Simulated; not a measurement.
# C2H9NOSi: single points with varied inputs

Aim: run C2H9NOSi under a spread of inputs, and see what each costs and gives.

The runs use an electronic-structure code, Gaussian basis; the settings change from run to run.

**1. The relaxed structure**

An earlier PBE0-D4 in a triple-zeta def2 set relaxation fixed the geometry.

SMILES `OCCN[SiH3]`, 14 atoms, charge 0, spin multiplicity 1.

Atoms are counted from 1 here; the program's logs count them from 0.

Bond lengths: O1–C2 1.415 Å, O1–H6 0.961 Å, C2–C3 1.514 Å, C2–H7 1.098 Å, C2–H8 1.092 Å, C3–N4 1.443 Å, C3–H9 1.096 Å, C3–H10 1.104 Å, N4–Si5 1.713 Å, N4–H11 1.010 Å, Si5–H12 1.485 Å, Si5–H13 1.489 Å, Si5–H14 1.496 Å. Angles: C2–O1–H6 108.3°, O1–C2–C3 111.7°, O1–C2–H7 111.3°, O1–C2–H8 105.8°, C3–C2–H7 110.0°, C3–C2–H8 109.6°, H7–C2–H8 108.3°, C2–C3–N4 110.7°, C2–C3–H9 108.8°, C2–C3–H10 108.7°, N4–C3–H9 109.5°, N4–C3–H10 112.6°, H9–C3–H10 106.4°, C3–N4–Si5 124.2°, C3–N4–H11 111.9°, Si5–N4–H11 119.2°, N4–Si5–H12 107.6°, N4–Si5–H13 108.8° and more.

**2. BHLYP/ANO-RCC-VTZP**

Options: coordinates scaled by 1.25, density fitting with def2-universal-jkfit, a point charge of -1.00 e beside it, D3(BJ) dispersion.

Input file in.yaml:

```yaml
crystal:
  periodic: [false, false, false]
  atoms:
    - {symbol: O, position_ang: [-1.988160, 1.395873, 1.828812]}
    - {symbol: C, position_ang: [-0.220811, 1.398773, 1.750670]}
    - {symbol: C, position_ang: [0.407304, 0.814567, 0.063332]}
    - {symbol: N, position_ang: [-0.192970, -0.846850, -0.299992]}
    - {symbol: Si, position_ang: [0.670170, -2.144837, -1.768816]}
    - {symbol: H, position_ang: [-2.398518, 2.264796, 1.107682]}
    - {symbol: H, position_ang: [0.288062, 2.640526, 2.037437]}
    - {symbol: H, position_ang: [0.194566, 0.530620, 2.718814]}
    - {symbol: H, position_ang: [1.777511, 0.813089, 0.078772]}
    - {symbol: H, position_ang: [0.029599, 1.736909, -0.891903]}
    - {symbol: H, position_ang: [-1.410069, -0.983519, 0.003859]}
    - {symbol: H, position_ang: [-0.185247, -3.787476, -1.638317]}
    - {symbol: H, position_ang: [2.489504, -2.318396, -1.418805]}
    - {symbol: H, position_ang: [0.522559, -1.550450, -3.535542]}
basis:
  gaussian: {orbitals: ANO-RCC-VTZP, fitting: {mean_field: def2-universal-jkfit}, point_charges: [{charge: -1.00, position_ang: [7.157, 0.153, -0.648]}]}
hamiltonian: {xc: {name: BHLYP}, dispersion: d3bj}
output: {forces: true}
```

Started as:

```bash
$ dft run in.yaml --threads 4 --pin off --events-out ev --progress --plain --max-ram 10444MiB
```

The program printed:

```text
Functional definition: BHLYP
  name "BHLYP"
  cite "Becke, J. Chem. Phys. 98, 1372 (1993) doi:10.1063/1.464304"
  cite "Becke, Phys. Rev. A 38, 3098 (1988) doi:10.1103/PhysRevA.38.3098"
  cite "Lee, Yang & Parr, Phys. Rev. B 37, 785 (1988) doi:10.1103/PhysRevB.37.785"
  parameter a = 0.5
  exchange = (1 - a)*b88_x + a*exact_x
  correlation = lyp_c
594 factors; integrals over basis functions are off by at most 6.5e-1 eV
mean field evaluation 1: about -13633.5982 eV, gradient 5.9e1 eV
mean field evaluation 2: about -13617.7048 eV, gradient 1.0e2 eV
mean field evaluation 4: about -13640.9998 eV, gradient 4.7e0 eV
mean field evaluation 8: about -13641.0610 eV, gradient 1.1e-1 eV
mean field evaluation 16: about -13641.0611 eV, gradient 1.3e-4 eV
mean field -13641.06106511 eV, -501.2997478994 hartree, gradient 3.3e-5 eV, S^2 0.000000; 0 other end points of the search recorded, 0 dependent functions left out
the calculation of the forces begins
reference -13641.06135880 eV, -501.2997586925 hartree; 25, 25 occupied and 255, 255 virtual orbitals, 594 factors
Total energy: -13641.43795052 eV, -501.3135981828 hartree
Relativity: scalar
Atom 0 at    -1.988160     1.395873     1.828812 Å, force     2.661337     4.160889    -3.619185 eV/Å
Atom 1 at    -0.220811     1.398773     1.750670 Å, force     0.363522    -0.294339     0.279528 eV/Å
Atom 2 at     0.407304     0.814567     0.063332 Å, force     0.134541     0.374164    -0.613125 eV/Å
Atom 3 at    -0.192970    -0.846850    -0.299992 Å, force    -1.509488     0.854497     0.229254 eV/Å
Atom 4 at     0.670170    -2.144837    -1.768816 Å, force    -0.097184     0.778094     0.569759 eV/Å
Atom 5 at    -2.398518     2.264796     1.107682 Å, force     2.590416    -4.423094     3.608162 eV/Å
Atom 6 at     0.288062     2.640526     2.037437 Å, force    -2.022809    -4.305647    -1.151394 eV/Å
Atom 7 at     0.194566     0.530620     2.718814 Å, force    -1.837833     3.040027    -3.537127 eV/Å
Atom 8 at     1.777511     0.813089     0.078772 Å, force    -4.880143    -0.245431     0.083054 eV/Å
Atom 9 at     0.029599     1.736909    -0.891903 Å, force     1.117076    -3.266757     3.342536 eV/Å
Atom 10 at    -1.410069    -0.983519     0.003859 Å, force     5.349035     0.933317    -1.665131 eV/Å
Atom 11 at    -0.185247    -3.787476    -1.638317 Å, force     1.441251     3.022388    -0.133627 eV/Å
Atom 12 at     2.489504    -2.318396    -1.418805 Å, force    -3.418687     0.377702    -0.527757 eV/Å
Atom 13 at     0.522559    -1.550450    -3.535542 Å, force     0.153569    -1.011284     3.133261 eV/Å
Dipole moment:     0.570500     0.292842    -0.237278 e Å
```

Wall time 8 s (4 threads of Arm Neoverse V1, shared host); peak memory 0.66 GiB.

Largest force 6.268 eV/Å, dipole 3.28 D.

**3. CCSD/cc-pVDZ**

Options: multiplicity 3, density fitting with def2-universal-jkfit, high accuracy.

Input file in.yaml:

```yaml
crystal:
  periodic: [false, false, false]
  atoms:
    - {symbol: O, position_ang: [-1.590528, 1.116698, 1.463050]}
    - {symbol: C, position_ang: [-0.176648, 1.119018, 1.400536]}
    - {symbol: C, position_ang: [0.325843, 0.651654, 0.050666]}
    - {symbol: N, position_ang: [-0.154376, -0.677480, -0.239994]}
    - {symbol: Si, position_ang: [0.536136, -1.715869, -1.415053]}
    - {symbol: H, position_ang: [-1.918815, 1.811837, 0.886145]}
    - {symbol: H, position_ang: [0.230450, 2.112421, 1.629950]}
    - {symbol: H, position_ang: [0.155653, 0.424496, 2.175051]}
    - {symbol: H, position_ang: [1.422009, 0.650471, 0.063018]}
    - {symbol: H, position_ang: [0.023679, 1.389527, -0.713523]}
    - {symbol: H, position_ang: [-1.128055, -0.786815, 0.003087]}
    - {symbol: H, position_ang: [-0.148198, -3.029981, -1.310654]}
    - {symbol: H, position_ang: [1.991603, -1.854717, -1.135044]}
    - {symbol: H, position_ang: [0.418047, -1.240360, -2.828434]}
basis:
  gaussian: {orbitals: cc-pVDZ, fitting: {mean_field: def2-universal-jkfit}}
magnetization: {spin_polarized: true, initial_magnetization: 2}
hamiltonian: {xc: {name: HF}}
correlation: {method: ccsd}
accuracy: high
```

The command is unchanged.

The program printed:

```text
Functional definition: HF
  name "HF"
  cite "Fock, Z. Phys. 61, 126 (1930) doi:10.1007/BF01340294"
  parent pbe
  exchange = exact_x
  correlation = 0
594 factors; integrals over basis functions are off by at most 3.4e-1 eV
mean field evaluation 1: about -13574.1832 eV, gradient 2.4e1 eV
mean field evaluation 2: about -13577.4428 eV, gradient 1.3e1 eV
mean field evaluation 4: about -13578.5887 eV, gradient 1.5e0 eV
mean field evaluation 8: about -13578.6701 eV, gradient 8.4e-3 eV
mean field evaluation 16: about -13578.6658 eV, gradient 3.2e-1 eV
mean field evaluation 32: about -13578.3535 eV, gradient 5.7e0 eV
mean field evaluation 64: about -13577.4116 eV, gradient 1.6e-3 eV
mean field evaluation 96: about -13577.2587 eV, gradient 1.4e0 eV
mean field -13578.67008935 eV, -499.0069218303 hartree, gradient 2.7e-8 eV, S^2 2.015479; 7 other end points of the search recorded, 0 dependent functions left out
determinant -13578.67008935 eV, -499.0069218303 hartree, with singles and doubles -13600.37830096 eV, -499.8046838929 hartree
determinant -13577.86678405 eV, -498.9774009050 hartree, with singles and doubles -13599.15273158 eV, -499.7596450487 hartree
determinant -13577.41155737 eV, -498.9606716332 hartree, with singles and doubles -13599.06846846 eV, -499.7565484361 hartree
9 core orbitals not correlated: weight in the atoms' cores, before any rotation towards them, 1.000 or more for the frozen orbitals, at most 0.000 for the correlated occupied ones
reference -13578.67008935 eV, -499.0069218303 hartree; 17, 15 occupied and 93, 95 virtual orbitals, 594 factors
second order -19.77776626 eV of doubles, -0.00000000 eV of singles
cycle   1  -21.70960735 eV  change   -1.4e-3 eV  update   4.1e-3
cycle   2  -21.71087486 eV  change   -1.3e-3 eV  update   3.1e-3
cycle   3  -21.71033541 eV  change    5.4e-4 eV  update   2.2e-3
cycle   4  -21.71141382 eV  change   -1.1e-3 eV  update   9.6e-4
cycle   5  -21.71339054 eV  change   -2.0e-3 eV  update   4.1e-4
cycle   6  -21.71426693 eV  change   -8.8e-4 eV  update   2.2e-4
cycle   7  -21.71398191 eV  change    2.9e-4 eV  update   1.5e-4
cycle   8  -21.71372791 eV  change    2.5e-4 eV  update   7.7e-5
cycle   9  -21.71376753 eV  change   -4.0e-5 eV  update   4.1e-5
cycle  10  -21.71379352 eV  change   -2.6e-5 eV  update   1.8e-5
cycle  11  -21.71380334 eV  change   -9.8e-6 eV  update   1.2e-5
cycle  12  -21.71378468 eV  change    1.9e-5 eV  update   7.0e-6
cycle  13  -21.71378353 eV  change    1.1e-6 eV  update   2.8e-6
cycle  14  -21.71378604 eV  change   -2.5e-6 eV  update   1.5e-6
cycle  15  -21.71378703 eV  change   -9.9e-7 eV  update   7.4e-7
cycle  16  -21.71378748 eV  change   -4.4e-7 eV  update   4.0e-7
cycle  17  -21.71378710 eV  change    3.7e-7 eV  update   2.9e-7
cycle  18  -21.71378685 eV  change    2.6e-7 eV  update   1.5e-7
cycle  19  -21.71378668 eV  change    1.6e-7 eV  update   9.9e-8
cycle  20  -21.71378669 eV  change   -2.8e-9 eV  update   6.9e-8
cycle  21  -21.71378671 eV  change   -2.3e-8 eV  update   5.2e-8
cycle  22  -21.71378673 eV  change   -1.8e-8 eV  update   4.0e-8
cycle  23  -21.71378672 eV  change    3.1e-9 eV  update   8.4e-8
cycle  24  -21.71378674 eV  change   -1.4e-8 eV  update   2.8e-8
cycle  25  -21.71378674 eV  change   -7.0e-9 eV  update   1.5e-8
cycle  26  -21.71378675 eV  change   -1.9e-9 eV  update   8.3e-9
cycle  27  -21.71378674 eV  change    3.4e-9 eV  update   3.5e-9
cycle  28  -21.71378674 eV  change    1.2e-9 eV  update   1.9e-9
Total energy: -13600.38387609 eV, -499.8048887749 hartree
```

It took 76 s on 4 threads of Arm Neoverse V1, shared host; peak memory 2.3 GiB.

⟨S²⟩ 2.015, T1 0.023.

**4. B2PLYP/cc-pVTZ-DK**

Set apart from the defaults: atoms shaken by 0.08 Å.

Input file in.yaml:

```yaml
crystal:
  periodic: [false, false, false]
  atoms:
    - {symbol: O, position_ang: [-1.632871, 1.019270, 1.378626]}
    - {symbol: C, position_ang: [-0.202264, 1.020567, 1.504210]}
    - {symbol: C, position_ang: [0.330173, 0.720909, -0.023244]}
    - {symbol: N, position_ang: [-0.161340, -0.542658, -0.194415]}
    - {symbol: Si, position_ang: [0.486416, -1.814403, -1.501250]}
    - {symbol: H, position_ang: [-1.873843, 1.876943, 1.011197]}
    - {symbol: H, position_ang: [0.235335, 2.159678, 1.849826]}
    - {symbol: H, position_ang: [0.056689, 0.430337, 2.075385]}
    - {symbol: H, position_ang: [1.399313, 0.654143, 0.034290]}
    - {symbol: H, position_ang: [0.180800, 1.413042, -0.569415]}
    - {symbol: H, position_ang: [-1.246347, -0.773944, 0.186625]}
    - {symbol: H, position_ang: [-0.298996, -3.119219, -1.317565]}
    - {symbol: H, position_ang: [1.948403, -1.733655, -1.091933]}
    - {symbol: H, position_ang: [0.302844, -1.255494, -2.721762]}
basis:
  gaussian: {orbitals: cc-pVTZ-DK}
hamiltonian: {xc: {name: B2PLYP}}
```

Same command.

The program printed:

```text
Functional definition: B2PLYP
  name "B2PLYP"
  cite "Grimme, J. Chem. Phys. 124, 034108 (2006) doi:10.1063/1.2148954"
  cite "Becke, Phys. Rev. A 38, 3098 (1988) doi:10.1103/PhysRevA.38.3098"
  cite "Lee, Yang & Parr, Phys. Rev. B 37, 785 (1988) doi:10.1103/PhysRevB.37.785"
  parameter a = 0.53
  parameter c = 0.27
  exchange = (1 - a)*b88_x + a*exact_x
  correlation = (1 - c)*lyp_c + c*(mp2_os + mp2_ss)
1591 factors; integrals over basis functions are off by at most 1.4e-3 eV
mean field evaluation 1: about -13629.4618 eV, gradient 5.9e1 eV
mean field evaluation 2: about -13629.6226 eV, gradient 5.9e1 eV
mean field evaluation 4: about -13636.5175 eV, gradient 8.0e0 eV
mean field evaluation 8: about -13636.6499 eV, gradient 7.7e-1 eV
mean field evaluation 16: about -13636.6510 eV, gradient 4.5e-4 eV
mean field -13636.65102760 eV, -501.1376820101 hartree, gradient 2.4e-6 eV, S^2 0.000000; 0 other end points of the search recorded, 0 dependent functions left out
9 core orbitals not correlated: weight in the atoms' cores, before any rotation towards them, 1.000 or more for the frozen orbitals, at most 0.000 for the correlated occupied ones
reference -13636.65122049 eV, -501.1376890988 hartree; 16, 16 occupied and 255, 255 virtual orbitals, 1591 factors
second order -31.04419971 eV of doubles, -0.00000000 eV of singles
Total energy: -13645.03315441 eV, -501.4457194890 hartree
Relativity: scalar
```

Wall time 7.5 s (4 threads of Arm Neoverse V1, shared host); peak memory 0.79 GiB.

**5. r2SCANh/def2-TZVPP**

Set apart from the defaults: a point charge of -1.00 e beside it, D3(BJ) with three-body dispersion, high accuracy.

Input file in.yaml:

```yaml
crystal:
  periodic: [false, false, false]
  atoms:
    - {symbol: O, position_ang: [-1.590528, 1.116698, 1.463050]}
    - {symbol: C, position_ang: [-0.176648, 1.119018, 1.400536]}
    - {symbol: C, position_ang: [0.325843, 0.651654, 0.050666]}
    - {symbol: N, position_ang: [-0.154376, -0.677480, -0.239994]}
    - {symbol: Si, position_ang: [0.536136, -1.715869, -1.415053]}
    - {symbol: H, position_ang: [-1.918815, 1.811837, 0.886145]}
    - {symbol: H, position_ang: [0.230450, 2.112421, 1.629950]}
    - {symbol: H, position_ang: [0.155653, 0.424496, 2.175051]}
    - {symbol: H, position_ang: [1.422009, 0.650471, 0.063018]}
    - {symbol: H, position_ang: [0.023679, 1.389527, -0.713523]}
    - {symbol: H, position_ang: [-1.128055, -0.786815, 0.003087]}
    - {symbol: H, position_ang: [-0.148198, -3.029981, -1.310654]}
    - {symbol: H, position_ang: [1.991603, -1.854717, -1.135044]}
    - {symbol: H, position_ang: [0.418047, -1.240360, -2.828434]}
basis:
  gaussian: {orbitals: def2-TZVPP, point_charges: [{charge: -1.00, position_ang: [6.942, 0.584, 0.009]}]}
hamiltonian: {xc: {name: r2SCANh}, dispersion: d3bjatm}
accuracy: high
output: {forces: true}
```

Launched as before.

The program printed:

```text
Functional definition: r2SCANh
  name "r2SCANh"
  cite "Bursch, Neugebauer, Ehlert & Grimme, J. Chem. Phys. 156, 134105 (2022) doi:10.1063/5.0086040"
  cite "Furness, Kaplan, Ning, Perdew & Sun, J. Phys. Chem. Lett. 11, 8208 (2020) doi:10.1021/acs.jpclett.0c02405"
  cite "Furness, Kaplan, Ning, Perdew & Sun, J. Phys. Chem. Lett. 11, 9248 (2020) doi:10.1021/acs.jpclett.0c03077"
  parent r2scan
  parameter a = 0.1
  parameter k0 = 0.174
  parameter k1 = 0.065
  parameter a1 = 4.9479
  exchange = (1 - a)*r2scan_x(k0 = k0, k1 = k1, a1 = a1) + a*exact_x
  correlation = r2scan_c
5297 factors; integrals over basis functions are off by at most 5.0e-8 eV
mean field evaluation 1: about -13623.2652 eV, gradient 7.3e1 eV
mean field evaluation 2: about -13605.3765 eV, gradient 1.1e2 eV
mean field evaluation 4: about -13633.8154 eV, gradient 5.9e0 eV
mean field evaluation 8: about -13633.9561 eV, gradient 5.8e-1 eV
mean field evaluation 16: about -13633.9568 eV, gradient 5.2e-5 eV
mean field -13633.95681140 eV, -501.0386713910 hartree, gradient 5.1e-8 eV, S^2 0.000000; 0 other end points of the search recorded, 0 dependent functions left out
the calculation of the forces begins
reference -13633.95681241 eV, -501.0386714282 hartree; 25, 25 occupied and 267, 267 virtual orbitals, 5297 factors
Total energy: -13634.03980160 eV, -501.0417212246 hartree
Atom 0 at    -1.590528     1.116698     1.463050 Å, force    -0.384875     0.100339    -0.024349 eV/Å
Atom 1 at    -0.176648     1.119018     1.400536 Å, force     0.359198     0.005350     0.045850 eV/Å
Atom 2 at     0.325843     0.651654     0.050666 Å, force     0.215210     0.157014    -0.007984 eV/Å
Atom 3 at    -0.154376    -0.677480    -0.239994 Å, force    -0.235114    -0.192083    -0.012537 eV/Å
Atom 4 at     0.536136    -1.715869    -1.415053 Å, force     0.314595     0.036470     0.056135 eV/Å
Atom 5 at    -1.918815     1.811837     0.886145 Å, force     0.088445    -0.101507     0.052214 eV/Å
Atom 6 at     0.230450     2.112421     1.629950 Å, force    -0.030369    -0.079664    -0.019733 eV/Å
Atom 7 at     0.155653     0.424496     2.175051 Å, force    -0.027555     0.053557    -0.065612 eV/Å
Atom 8 at     1.422009     0.650471     0.063018 Å, force    -0.094742     0.005503    -0.004074 eV/Å
Atom 9 at     0.023679     1.389527    -0.713523 Å, force    -0.003955    -0.021562     0.037616 eV/Å
Atom 10 at    -1.128055    -0.786815     0.003087 Å, force     0.076093     0.030104    -0.030682 eV/Å
Atom 11 at    -0.148198    -3.029981    -1.310654 Å, force    -0.036090     0.039386    -0.016458 eV/Å
Atom 12 at     1.991603    -1.854717    -1.135044 Å, force    -0.154904    -0.012647    -0.046435 eV/Å
Atom 13 at     0.418047    -1.240360    -2.828434 Å, force    -0.060520    -0.033708     0.032617 eV/Å
Dipole moment:     0.179017     0.406522    -0.048670 e Å
```

It took 40 s on 4 threads of Arm Neoverse V1, shared host; peak memory 2.8 GiB.

Largest force 0.398 eV/Å, dipole 2.15 D.

**6. B2PLYP/aug-cc-pVTZ**

Edit in.yaml of step 5 so:

```diff
@@ -18,5 +18,4 @@
 basis:
-  gaussian: {orbitals: def2-TZVPP, point_charges: [{charge: -1.00, position_ang: [6.942, 0.584, 0.009]}]}
-hamiltonian: {xc: {name: r2SCANh}, dispersion: d3bjatm}
-accuracy: high
+  gaussian: {orbitals: aug-cc-pVTZ}
+hamiltonian: {xc: {name: B2PLYP}}
 output: {forces: true}
```

Launched as before.

The program printed:

```text
Functional definition: B2PLYP
  name "B2PLYP"
  cite "Grimme, J. Chem. Phys. 124, 034108 (2006) doi:10.1063/1.2148954"
  cite "Becke, Phys. Rev. A 38, 3098 (1988) doi:10.1103/PhysRevA.38.3098"
  cite "Lee, Yang & Parr, Phys. Rev. B 37, 785 (1988) doi:10.1103/PhysRevB.37.785"
  parameter a = 0.53
  parameter c = 0.27
  exchange = (1 - a)*b88_x + a*exact_x
  correlation = (1 - c)*lyp_c + c*(mp2_os + mp2_ss)
2479 factors; integrals over basis functions are off by at most 1.3e-3 eV
mean field evaluation 1: about -13614.1461 eV, gradient 6.2e1 eV
mean field evaluation 2: about -13614.2301 eV, gradient 6.2e1 eV
mean field evaluation 4: about -13621.8881 eV, gradient 5.9e0 eV
mean field evaluation 8: about -13621.9623 eV, gradient 5.0e-1 eV
mean field evaluation 16: about -13621.9628 eV, gradient 2.3e-4 eV
mean field -13621.96283114 eV, -500.5979007463 hartree, gradient 5.7e-6 eV, S^2 0.000000; 0 other end points of the search recorded, 0 dependent functions left out
9 core orbitals not correlated: weight in the atoms' cores, before any rotation towards them, 1.000 or more for the frozen orbitals, at most 0.000 for the correlated occupied ones
reference -13621.96305756 eV, -500.5979090671 hartree; 16, 16 occupied and 416, 416 virtual orbitals, 2479 factors
second order -31.11949649 eV of doubles, -0.00000000 eV of singles
the calculation of the forces begins
Total energy: -13630.36532161 eV, -500.9066865757 hartree
Atom 0 at    -1.590528     1.116698     1.463050 Å, force    -0.348696     0.021375     0.024485 eV/Å
Atom 1 at    -0.176648     1.119018     1.400536 Å, force     0.463070     0.059760     0.226847 eV/Å
Atom 2 at     0.325843     0.651654     0.050666 Å, force     0.211858     0.299004    -0.128384 eV/Å
Atom 3 at    -0.154376    -0.677480    -0.239994 Å, force    -0.231766    -0.063588     0.142687 eV/Å
Atom 4 at     0.536136    -1.715869    -1.415053 Å, force     0.155395    -0.311730    -0.278540 eV/Å
Atom 5 at    -1.918815     1.811837     0.886145 Å, force    -0.061260     0.027503    -0.004130 eV/Å
Atom 6 at     0.230450     2.112421     1.629950 Å, force    -0.060071    -0.099941    -0.024109 eV/Å
Atom 7 at     0.155653     0.424496     2.175051 Å, force    -0.043557     0.077354    -0.080182 eV/Å
Atom 8 at     1.422009     0.650471     0.063018 Å, force    -0.099356    -0.002560     0.008490 eV/Å
Atom 9 at     0.023679     1.389527    -0.713523 Å, force     0.022309    -0.067959     0.079377 eV/Å
Atom 10 at    -1.128055    -0.786815     0.003087 Å, force     0.025602    -0.020149    -0.018428 eV/Å
Atom 11 at    -0.148198    -3.029981    -1.310654 Å, force     0.050610     0.089591    -0.017114 eV/Å
Atom 12 at     1.991603    -1.854717    -1.135044 Å, force    -0.095555     0.015517    -0.024246 eV/Å
Atom 13 at     0.418047    -1.240360    -2.828434 Å, force     0.011418    -0.024178     0.093246 eV/Å
Dipole moment:     0.035982     0.375320    -0.074460 e Å
```

Run time: 68 s. Hardware: 4 threads of Arm Neoverse V1, shared host; peak memory 2.7 GiB.

Largest force 0.519 eV/Å, dipole 1.85 D.

(Part 1 of 2 ends here.)
